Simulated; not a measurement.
Working through a dry run that shows the plan of La2MgNbO6, space group Fm-3m

Program: an electronic-structure code, Python API.

At the Python prompt:
```pycon
>>> from dataclasses import replace
>>> import dft as az
>>> OCCUPATIONS = "cold"
>>> SMEARING_WIDTH = 0.15
>>> structure = (
...     az.Lattice.from_parameters(5.68443, 5.68443, 5.68443, alpha=60.0, beta=60.0, gamma=60.0)
...     .atom("La", (0.25, 0.25, 0.25))
...     .atom("La", (0.75, 0.75, 0.75))
...     .atom("Mg", (0.0, 0.0, 0.0))
...     .atom("Nb", (0.5, 0.5, 0.5))
...     .atom("O", (0.750721, 0.249279, 0.249279))
...     .atom("O", (0.249279, 0.750721, 0.750721))
...     .atom("O", (0.249279, 0.750721, 0.249279))
...     .atom("O", (0.750721, 0.249279, 0.750721))
...     .atom("O", (0.249279, 0.249279, 0.750721))
...     .atom("O", (0.750721, 0.750721, 0.249279))
... )
>>> calc = (
...     structure.calculation()
...     .pseudopotentials("paw")
...     .kpoints(6)
...     .occupations(OCCUPATIONS, width=SMEARING_WIDTH)
... )
>>> for repeats in [(1, 1, 1), (2, 1, 1), (2, 2, 1)]:
...     told = replace(calc, crystal=structure.supercell(*repeats)).session().plan(dry_run=True).describe()
...     print(repeats, "bands", told.n_bands, "plane waves", tuple(told.n_pw_range), "k-points", len(told.kweights), "grid", tuple(told.fft_dense), "operations", told.n_sym_ops)
...
DeckWarning: basis.ecutwfc = 420 eV, auto-derived from the records' recommended cutoffs: set by La (normal level)
(1, 1, 1) bands 51 plane waves (2498, 2637) k-points 16 grid (40, 40, 40) operations 48
(2, 1, 1) bands 101 plane waves (5010, 5149) k-points 32 grid (80, 40, 40) operations 24
(2, 2, 1) bands 202 plane waves (10020, 10188) k-points 52 grid (80, 80, 40) operations 32
```

The structure comes from a database and needn't be a stable phase.

The run behind this (10 atoms in its input) took 1 s (wall time) on one thread of Intel Xeon 6975P-C (Granite Rapids). The host was shared with other jobs. The program was a development build.
